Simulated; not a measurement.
# HfO2(110) (Fm-3m bulk, slab 7 Å thick) with one adsorbed H per surface cell: relaxation and tunnelling images, part 2 of 4

Aim: relax HfO2(110) (Fm-3m bulk, slab 7 Å thick) with one adsorbed H per surface cell, then simulate its STM images at several biases, and see how charge moves on adsorption.

DFT PBEsol, scalar-relativistic, plane waves, PAW. Earlier steps stand in the parts before.

**3. Densities by energy window**

The windows are in eV from the zero of bias; a denser mesh resolves them.

input.yaml reads:

```yaml
crystal:
  lattice:
    - [3.61685119, 0.0, 0.0]
    - [0.0, 5.115, 0.0]
    - [0.0, 0.0, 25.9737025611]
  atoms:
    - { symbol: Hf, position: [0.5, 0.5, 0.3272540748] }
    - { symbol: O, position: [0.0, 0.75, 0.3272540748] }
    - { symbol: O, position: [0.0, 0.25, 0.3272540748] }
    - { symbol: Hf, position: [0.0, 0.0, 0.3968793337] }
    - { symbol: O, position: [0.5, 0.25, 0.3968793337] }
    - { symbol: O, position: [0.5, 0.75, 0.3968793337] }
    - { symbol: Hf, position: [0.4992376297, 0.4969552488, 0.4611308423] }
    - { symbol: O, position: [-0.0006525779, 0.7198138788, 0.4677277409] }
    - { symbol: O, position: [0.000399097, 0.225960795, 0.4661127679] }
    - { symbol: Hf, position: [-0.0021090152, 0.0041257248, 0.5334467017] }
    - { symbol: O, position: [0.5012006894, 0.2957245663, 0.5349258935] }
    - { symbol: O, position: [0.4985764845, 0.8051506995, 0.5334581701] }
    - { symbol: Hf, position: [0.4976323732, 0.5330273162, 0.5956133796] }
    - { symbol: O, position: [-0.001737489, 0.7243152736, 0.5989035942] }
    - { symbol: O, position: [0.0013302421, 0.2343146801, 0.6070009261] }
    - { symbol: H, position: [1.000999336, 0.1202146135, 0.6371817565] }
basis:
  ecutwfc: 600.0
  fft_grid_basis: typed
kpoints:
  mp_grid: { grid: [16, 12, 1] }
hamiltonian:
  xc: pbesol
  pseudopotentials: { kind: paw }
scf:
  occupations: { method: gaussian, width: 0.05 }
output:
  forces: true
  eigenvalues: true
  populations: true
  band_densities:
    - { e_range: [-2.0, -1.0] }
    - { e_range: [-1.0, -0.5] }
    - { e_range: [-0.5, -0.25] }
    - { e_range: [-0.25, 0.0] }
    - { e_range: [0.0, 0.25] }
    - { e_range: [0.25, 0.5] }
    - { e_range: [0.5, 1.0] }
    - { e_range: [1.0, 1.5] }
  band_residual_tolerance: 1.0e-05
  write_potential: true
  elf: true
  write_density: true
  volumetric_format: npy
efield:
  axis: 3
  dipole_correction: true
  ramp_width: 0.04
magnetization:
  spin_polarized: true
checkpoint:
  read: start.run
  write: ck
  compress: false
  write_wavefunctions: false
  write_every: 100000
```

The run is started by

```bash
$ dft run input.yaml --threads 4 --pin off --max-ram 8847MiB --backend cpu --events-out ev --progress --plain --runs-dir out
```

Log:

```text
Warning: checkpoint.read: spin seed differs: saved 308a736e8083…, current 440a48e5e05f…; the loaded state replaces the seed-built initial guess (but the starting_ns of a DFT+U solve that opens without the state's occupation matrices), so the run may converge into the producing seed's basin, or, where the symmetry group that follows from this deck's starting moments and starting_ns does not hold the saved magnetisation, lose that magnetisation at its first build. Where atoms have moved since the state was saved, this difference can also decide whether moments are moved with them. A self-consistent run of this deck without the state starts from its starting moments and, under a DFT+U term, its starting_ns
Warning: RAYON_NUM_THREADS=4 ignored (pool sized by the plan → 4); use --threads N
band count auto-derived: 117 (N_el = 191.0; filled up to band 96; 115 by the electrons, moments and atoms)
Engine: dft, x86_64-unknown-linux-gnu
Pseudopotentials: kind: paw
Pseudopotential: Hf, paw, valence charge 26, recommended cutoff 420 eV (normal), Hf.paw
Pseudopotential: O, paw, valence charge 6, recommended cutoff 420 eV (normal), O.paw
Pseudopotential: H, paw, valence charge 1, recommended cutoff 420 eV (normal), H.paw
Functional definition: PBEsol
  exchange = pbesol_x
  correlation = pbesol_c
Crystal: 16 atoms, lattice volume = 480.519 Å³
Basis set: ecut = 600 eV, 16069 PW (Γ), exchange–correlation on 60×90×432 points (8 copies of the dense FFT grid, shifted against one another)
Bands: 117, of which v1, the nominal top of the filled ones, is band 96 counted from 1 (95 counted from 0)
Symmetry: 1 space group operations
Space group: P1 (ITA 1), of the structure as read, at distance tolerance 7.8e-5 Å
k-points: 98 of 192 (time reversal used)
Non-local potential: Hf, projectors of the file, l = 0: 3, l = 1: 2, l = 2: 2, l = 3: 3
Non-local potential: O, projectors of the file, l = 0: 2, l = 1: 2, l = 2: 1
Non-local potential: H, projectors of the file, l = 0: 2, l = 1: 1
PAW form: soft (Blöchl's): semilocal exchange-correlation on the pseudo side does not see the compensation charge
PAW frozen core: Hf, regenerated for the run's functional, and the local potential with it (the file was generated under x = pbe(κ = 0.804, μ = 0.2195149727645171), c = pbe(β = 0.06672455060314922))
PAW frozen core: O, regenerated for the run's functional, and the local potential with it (the file was generated under x = pbe(κ = 0.804, μ = 0.2195149727645171), c = pbe(β = 0.06672455060314922))
PAW one-centre angular grid: Hf, 590 points (default); XC on 64 Gauss nodes
PAW one-centre angular grid: O, 110 points (default); XC on 64 Gauss nodes
PAW one-centre angular grid: H, 110 points (default); XC on 64 Gauss nodes
Initial density: read from a saved state, or passed on in memory by an earlier SCF of this step, an earlier step, the calling program or the single point that the run made first
Stability of the state it starts from, as read at its close in the collinear treatment: not read negative (Ritz values of 1 − χ₀K, real part plus size of imaginary part, from 0.93 to 1.1, by its mixing steps under no symmetry); its run was given moments
Initial wavefunctions: pseudopotential atomic-orbital guess
Functional: x = pbesol(κ = 0.804, μ = 0.12345679012345678), c = pbesol(β = 0.046)
iter 1 solved again at ethr=1.18e-5 eV; its pass at ethr=3.10e-3 eV (dr2=2.26e-2 eV) is discarded
SCF iter   1: F=—  HF=-83635.541851 eV  |F-HF|=—  |Δ(HF+E_count)|=         —  Δρ=3.55e-4 (↑3.55e-4 ↓3.29e-4)  dr2=2.16e-2  dr2_m=2.66e-4  M=0.450 μB ∫|m|=0.987 μB  β_m=1.20  ethr=1.18e-5  p=-0.004 e·Å  D=-1.43e-3 V/Å  ΔV_dip=0.04 eV  dr2_dipole=1.34e-2  V_vac-E_F(+/−)=3.10/3.07 eV  ⟨swp⟩=5.4  Hψ=149273  notcnv=0  defer=3
efield: sawtooth ramp at fractional position 0.9800 (handed on by an earlier solve), width 0.0400; the density the first Hamiltonian is built on has a dipole p = -0.004 e·Å; the dipole correction subtracts the counter field D = -1.43e-3 V/Å, which shifts the + side's vacuum level by +0.04 eV against the − side's; the planar-averaged density in the ramp window peaks in size at 1.9e-6 e/Å³
preconditioner: auto → LDOS  [metal: Δε(μ)=0.014 eV  Ē_g=17.639 eV  σ=0.050 eV  W_gap=0.15  n_scr=114 (ndim 8)  ℏωp=22.8 eV  f_vac=0.610  D(μ)=2.79/eV (n_scr^D=8)]
spin=Collinear: LDOS preconditioning applied to the charge; magnetization (m = ρ↑ − ρ↓) channel mixes plain (no charge-response kernel on spin).
SCF iter   2: F=—  HF=-83635.541183 eV  |F-HF|=—  |Δ(HF+E_count)|=   6.69e-4  Δρ=4.48e-4 (↑4.48e-4 ↓4.12e-4)  dr2=5.65e-2  dr2_m=9.89e-5  M=0.496 μB ∫|m|=0.986 μB  β_m=0.65  ethr=1.13e-5  p=-0.005 e·Å  D=-2.04e-3 V/Å  ΔV_dip=0.05 eV  dr2_dipole=3.42e-2  V_vac-E_F(+/−)=3.11/3.05 eV  ⟨swp⟩=3.0  Hψ=30257  notcnv=0  defer=11  recentre
density mixer auto → msr1: a metal under ldos (density of states about μ 0.59 of a free-electron gas's, 114 screened modes)
SCF iter   3: F=—  HF=-83635.541437 eV  |F-HF|=—  |Δ(HF+E_count)|=   2.55e-4  Δρ=2.52e-4 (↑2.52e-4 ↓2.30e-4)  dr2=1.53e-2  dr2_m=4.24e-5  M=0.446 μB ∫|m|=0.985 μB  β_m=0.82  ethr=1.13e-5  p=-0.007 e·Å  D=-2.73e-3 V/Å  ΔV_dip=0.07 eV  dr2_dipole=9.29e-3  V_vac-E_F(+/−)=3.12/3.05 eV  ⟨swp⟩=2.0  Hψ=26996  notcnv=0  defer=99
SCF iter   4: F=—  HF=-83635.541142 eV  |F-HF|=—  |Δ(HF+E_count)|=   2.95e-4  Δρ=7.88e-5 (↑7.88e-5 ↓7.05e-5)  dr2=7.20e-4  dr2_m=7.10e-6  M=0.404 μB ∫|m|=0.985 μB  β_m=0.76  ethr=8.00e-6  p=-0.010 e·Å  D=-3.59e-3 V/Å  ΔV_dip=0.09 eV  dr2_dipole=4.00e-4  V_vac-E_F(+/−)=3.14/3.04 eV  ⟨swp⟩=2.0  Hψ=24739  notcnv=0  defer=121
SCF iter   5: F=—  HF=-83635.541120 eV  |F-HF|=—  |Δ(HF+E_count)|=   2.21e-5  Δρ=3.98e-5 (↑3.98e-5 ↓3.72e-5)  dr2=5.73e-5  dr2_m=3.36e-7  M=0.397 μB ∫|m|=0.984 μB  β_m=0.63  ethr=3.77e-7  p=-0.010 e·Å  D=-3.87e-3 V/Å  ΔV_dip=0.10 eV  dr2_dipole=1.55e-5  V_vac-E_F(+/−)=3.14/3.04 eV  ⟨swp⟩=2.0  Hψ=26358  notcnv=0  defer=121
SCF iter   6: F=—  HF=-83635.541215 eV  |F-HF|=—  |Δ(HF+E_count)|=   9.50e-5  Δρ=1.73e-5 (↑1.63e-5 ↓1.73e-5)  dr2=6.96e-6  dr2_m=5.61e-8  M=0.395 μB ∫|m|=0.984 μB  β_m=0.54  ethr=3.00e-8  p=-0.010 e·Å  D=-3.92e-3 V/Å  ΔV_dip=0.10 eV  dr2_dipole=5.13e-7  V_vac-E_F(+/−)=3.14/3.04 eV  ⟨swp⟩=2.0  Hψ=35982  notcnv=0  defer=129
SCF iter   7: F=—  HF=-83635.541215 eV  |F-HF|=—  |Δ(HF+E_count)|=   5.09e-7  Δρ=7.17e-6 (↑7.17e-6 ↓6.34e-6)  dr2=1.71e-6  dr2_m=2.39e-8  M=0.395 μB ∫|m|=0.985 μB  β_m=0.53  ethr=3.64e-9  p=-0.010 e·Å  D=-3.92e-3 V/Å  ΔV_dip=0.10 eV  dr2_dipole=1.25e-7  V_vac-E_F(+/−)=3.14/3.04 eV  ⟨swp⟩=2.5  Hψ=36607  notcnv=0  defer=130
SCF iter   8: F=—  HF=-83635.541215 eV  |F-HF|=—  |Δ(HF+E_count)|=   3.05e-7  Δρ=3.12e-6 (↑2.80e-6 ↓3.12e-6)  dr2=4.39e-7  dr2_m=4.81e-9  M=0.395 μB ∫|m|=0.985 μB  β_m=0.50  ethr=8.98e-10  p=-0.010 e·Å  D=-3.92e-3 V/Å  ΔV_dip=0.10 eV  dr2_dipole=1.26e-7  V_vac-E_F(+/−)=3.14/3.04 eV  ⟨swp⟩=2.5  Hψ=36480  notcnv=0  defer=130
SCF iter   9: F=—  HF=-83635.541215 eV  |F-HF|=—  |Δ(HF+E_count)|=   1.13e-7  Δρ=1.36e-6 (↑1.30e-6 ↓1.36e-6)  dr2=5.64e-8  dr2_m=9.45e-10  M=0.395 μB ∫|m|=0.985 μB  β_m=0.48  ethr=5.24e-11  p=-0.010 e·Å  D=-3.93e-3 V/Å  ΔV_dip=0.10 eV  dr2_dipole=9.23e-9  V_vac-E_F(+/−)=3.14/3.04 eV  ⟨swp⟩=31.5  Hψ=222354  notcnv=0
SCF iter  10: F=—  HF=-83635.541215 eV  |F-HF|=—  |Δ(HF+E_count)|=   3.12e-8  Δρ=5.59e-7 (↑5.59e-7 ↓5.19e-7)  dr2=6.87e-9  dr2_m=4.55e-10  M=0.395 μB ∫|m|=0.985 μB  β_m=0.53  ethr=2.95e-11  p=-0.010 e·Å  D=-3.93e-3 V/Å  ΔV_dip=0.10 eV  dr2_dipole=1.77e-9  V_vac-E_F(+/−)=3.14/3.04 eV  ⟨swp⟩=22.4  Hψ=180182  notcnv=0
SCF iter  11: F=-83635.541215 eV  HF=-83635.541215 eV  |F-HF|=2.79e-9  |Δ(HF+E_count)|=   9.42e-9  Δρ=2.95e-7 (↑2.51e-7 ↓2.95e-7)  dr2=1.81e-9  dr2_m=1.23e-10  M=0.395 μB ∫|m|=0.985 μB  ethr=3.60e-12  p=-0.010 e·Å  D=-3.93e-3 V/Å  ΔV_dip=0.10 eV  dr2_dipole=4.37e-10  V_vac-E_F(+/−)=3.14/3.04 eV  ⟨swp⟩=20.6  Hψ=166081  notcnv=0
SCF 1 converged in 11 iterations: F = -83635.541215 eV  dr2 = 1.81e-9
WARN: The output density's exchange-correlation potential varies sharply where the density is thin. Do not read a vacuum level from v_tot or v_xc, or from such a field of the output density. On a cell that repeats whose density bears no net charge and no dipole along the vacuum's axis use v_es (v_loc + v_h of the components); under efield.dipole_correction with no amplitude use v_es + v_field, which holds any external_charges[].barrier, or the levels of the report's work_function block, which leave it out; under a non-zero efield.amplitude the vacuum is tilted and has no level; on a cell that repeats and bears such a dipole with no correction it is tilted too, and efield.dipole_correction with no amplitude gives each side of its ramp a level where efield: is served; in a cell that repeats whose density bears a net charge (total_charge, or a fill off its count) it is curved and has none; of a slab under crystal.periodic whose density bears no net charge use v_es, which has a level on each side, short of where the two are joined; of another it falls or rises all the way out and has none; of a slab beside external_charges read slab_vacuum_level instead, which it has where they leave it neutral. The grid or the basis barely resolves most such structure, and the values can differ between equally converged runs; as a rule a tighter scf.convergence.dr2_threshold does not remove it. Where the density itself ripples (under the LDA too) a higher basis.ecutwfc lessens it. The files hold the spikes' plane waves up to the density's cutoff. Files: v_tot_of_output_density and the like, and their columns of v_z.tsv (output.write_potential); v_xc_of_output_density and the like, and their columns of v_comp_z.tsv (output.write_potential_components). Measured: with its Gaussian average of σ = 0.25 Å subtracted twice, the exchange-correlation potential is over 0.1 eV at 3654 of the grid points where the equally averaged density (valence and model cores) is under 1e-3 e/Å³, and 1.64 eV at the most among them, at an averaged density of 2.1e-8 e/Å³. The input density's (outcome.potential() and, of a run that writes arrays, v_tot and v_xc) is over 0.1 eV, so measured, at 316 points of its own thin density, 0.223 eV at the most. See output.write_potential in the manual, Limitations
NSCF: frozen V_eff on 26 k-points
efield: sawtooth ramp at fractional position 0.9800 (kept from the solve that this one continues, or follows in the run), width 0.0400; the density the first Hamiltonian is built on has a dipole p = -0.010 e·Å; the dipole correction subtracts the counter field D = -3.93e-3 V/Å, which shifts the + side's vacuum level by +0.10 eV against the − side's; the planar-averaged density in the ramp window peaks in size at 1.9e-6 e/Å³
SCF converged after 11 iterations
the last check of whether an eigenvalue changes by more than its tolerance under the output density was not made (no_room)
Magnetization: 0.3946 μB (95.6973 up, 95.3027 down)
Absolute magnetization: 0.9894 μB (∫|ρ↑−ρ↓|, with the PAW one-centre terms)
Spin contamination: 0.2998 ħ² per cell (⟨S²⟩ above its minimum at these occupations)
Per-site moments (μB) at R_I (Å): [(-0.05427925282415355, 0.913629738411193), (0.001730482755477338, 0.913629738411193), (0.0015825867598765594, 0.913629738411193), (-0.0027405888991804727, 0.8817808157520326), (0.000156756338079633, 0.8633655898639797), (-0.00022553782936556108, 0.8711801625022588), (-0.004084679737439919, 0.8633655898639797), (-0.00017962638017312804, 0.8844973824342972), (0.0018115469061978334, 0.8599697227755854), (0.010975927153518987, 0.8551068045756293), (0.004027690333174495, 0.8206718594825717), (0.010098708598588618, 0.8551068045756293), (0.07656767420199831, 0.8206718594825717), (0.0007003665461403121, 0.8480672047019271), (0.004663107742245962, 0.40313882671061624), (0.00044197697371036495, 0.40313882671061624)]
Free energy (F): -83635.541215 eV
Harris-Foulkes:  -83635.541215 eV  (|F-HF|=2.79e-9)
Internal energy: -83635.537560 eV  (E = F + TS)
E sigma→0 (E₀):  -83635.539387 eV
Entropy (-TS):   -0.003656 eV (-0.228 meV/atom)
Fermi energy:    4.664925 eV
Dipole field:    D = -0.003949 V/Å  (p = -0.010486 e·Å, saw-weighted, corrected)
Work function:   Φ+ = 3.1375 eV   Φ− = 3.0349 eV
Levels:          The Fermi level and band energies are counted from a zero that moves with the ramp; work functions are not
--- Per-component energies (eV) ---
  E_band       = -2563.963919
  E_kinetic    = 3852.741700
  E_local      = -368909.524988  (includes V_loc(G=0)·N_el)
  E_nonlocal   = -5701.433396
  E_hartree    = 181851.995722
  E_xc         = -2218.192863
  E_vxc        = -2266.629760  (∫ρ·V_xc dr)
  E_paw        = -35554.806670  (= ΣΔE_a)
  E_vpaw       = 6757.591458  (= ΣTr[D̂ρ^β])
  E_aug_tail   = 0.005973  (compensation charges beyond the density's cutoff)
  E_efield     = 0.000021  (sawtooth field / dipole correction)
  E_vefield    = -0.692472  (∫n·V_field dr)
  E_ewald      = 143037.068605
  E_core_change = 6.608337  (= ΣΔE_core)
  E_smearing   = -0.003656  (= −TS)
  E_closure    = -0.000000  (closes the sum)
  Σ components = -83635.541215   (vs F -83635.541215, Δ=0.00e0)
--- Forces (eV/Å), atoms counted from 1 ---
  atom   1  Hf     0.00080343     0.12455360     2.44762551
  atom   2  O     -0.00090516    -1.10731985     0.13784679
  atom   3  O     -0.00030143     0.85267540     0.37909750
  atom   4  Hf    -0.00032217    -0.33507800    -3.23557675
  atom   5  O      0.00178370     0.35016121     0.11288551
  atom   6  O     -0.00938462     0.14361394     0.16195155
  atom   7  Hf     0.00514073    -0.01416595     0.03706502
  atom   8  O     -0.00220378    -0.00167911    -0.01040671
  atom   9  O     -0.00055785     0.00313447    -0.03760811
  atom  10  Hf     0.00716779     0.01470785     0.04301771
  atom  11  O     -0.00628869    -0.01015680    -0.03561658
  atom  12  O      0.00189131    -0.00170709    -0.01276092
  atom  13  Hf     0.00369226    -0.03648254     0.04424066
  atom  14  O     -0.00098300     0.00928696    -0.00200357
  atom  15  O     -0.00143625     0.00876550    -0.00369484
  atom  16  H      0.00190426    -0.00030681    -0.02605015
  max |Σ_I F_I| component: 1.26e-5 eV/Å
--- Band table (eV; the first three rows and the last of 196) ---
  k-point 0 ↑: bands = ["-60.0701", "-59.9422", "-59.9258", "-59.7647", "-59.7067", "-29.0479", "-28.8681", "-28.8457", "-28.7861", "-28.7583", "-28.7138", "-28.6442", "-28.5764", "-28.5505", "-28.5228", "-28.4814", "-28.3644", "-28.3353", "-28.3113", "-28.1224", "-18.0262", "-17.3070", "-16.6604", "-16.0655", "-15.9414", "-15.8332", "-15.5713", "-15.3153", "-14.5913", "-13.5088", "-9.9675", "-9.9602", "-9.9555", "-9.9471", "-9.9458", "-9.9217", "-9.9103", "-9.8443", "-9.8435", "-9.8323", "-9.8264", "-9.8261", "-9.8110", "-9.8021", "-9.7997", "-9.7971", "-9.7829", "-9.7817", "-9.7764", "-9.7753", "-9.7643", "-9.7564", "-9.7389", "-9.7195", "-9.7122", "-9.7050", "-9.6378", "-9.6268", "-9.6235", "-9.6103", "-9.6094", "-9.5991", "-9.5934", "-9.5844", "-9.4877", "-5.8625", "-5.2032", "-4.4918", "-4.3351", "-4.2342", "-3.7712", "-3.7180", "-3.5261", "-2.9478", "-2.7154", "-2.6188", "-2.4113", "-2.2929", "-2.1116", "-2.0985", "-1.5855", "-1.4021", "-1.1791", "-1.1076", "-0.7067", "-0.6615", "-0.4992", "-0.2410", "-0.1502", "0.1249", "0.1564", "0.3144", "0.5874", "0.8768", "2.6133", "3.9382", "4.9182", "4.9574", "5.0681", "5.1272", "5.2539", "5.4697", "5.5540", "5.9387", "6.1330", "6.1955", "6.6875", "6.9041", "7.0686", "7.1454", "7.3939", "7.6630", "7.7654", "7.8653", "8.2423", "8.6049", "8.9270"]
[... 3 lines left out ...]
--- Löwdin populations: 16 sites ---
  site symbol       q [e]    m [muB]
     0     Hf     24.5522    -0.2380
     1      O      6.7029     0.0042
     2      O      6.6961     0.0040
     3     Hf     24.5664    -0.0084
     4      O      6.6284    -0.0026
     5      O      6.6412    -0.0035
     6     Hf     24.6095    -0.0056
     7      O      6.6656     0.0002
     8      O      6.6655     0.0019
     9     Hf     24.5960     0.0307
    10      O      6.6592     0.0125
    11      O      6.6255     0.0221
    12     Hf     24.7734     0.4796
    13      O      6.6507    -0.0044
    14      O      6.6899     0.0082
    15      H      0.6140     0.0275
  spilling = 0.003473 (of n_electrons = 191.000000)
--- Band densities, each state counted as filled ---
  window                                       electrons  max residual (eV)  cut levels
  e_range: [-2, -1]                  0.000000 + 0.000000                  -           0
  e_range: [-1, -0.5]                0.109375 + 0.000000             6.5e-9           0
  e_range: [-0.5, -0.25]             0.229167 + 0.005208             6.9e-9           0
  e_range: [-0.25, 0]                0.364583 + 0.302083             1.4e-8           0
  e_range: [0, 0.25]                 0.197917 + 0.484375             2.6e-6           0
  e_range: [0.25, 0.5]               1.098958 + 0.619792             3.5e-6           0
  e_range: [0.5, 1]                  3.989583 + 4.229167             3.5e-6           0
  e_range: [1, 1.5]                  3.677083 + 3.895833             4.2e-6           0
```

Run time: 12 min. Hardware: 4 threads of Intel Xeon 6975P-C (Granite Rapids), shared host; peak memory 8 GiB.

This gives work function 3.14 eV (top face), 3.03 eV (bottom face); dipole along +c -0.010 e·Å per cell.

band_densities.tsv:

```
# window	n_electrons_up	n_electrons_dn	max_residual_ev	n_cut_levels
# fermi_ev = 4.664925
# range_zeros_ev = 4.664925 4.664925
# range_zeros_ev: from where a range's energies are measured, in spin up and in spin down where the run solves two channels
e_range_-2_-1	0.000000	0.000000	-	0
e_range_-1_-0.5	0.109375	0.000000	6.464e-9	0
e_range_-0.5_-0.25	0.229167	0.005208	6.887e-9	0
e_range_-0.25_0	0.364583	0.302083	1.378e-8	0
e_range_0_0.25	0.197917	0.484375	2.612e-6	0
e_range_0.25_0.5	1.098958	0.619792	3.534e-6	0
e_range_0.5_1	3.989583	4.229167	3.513e-6	0
e_range_1_1.5	3.677083	3.895833	4.188e-6	0
```

[end of part 2 of 4]
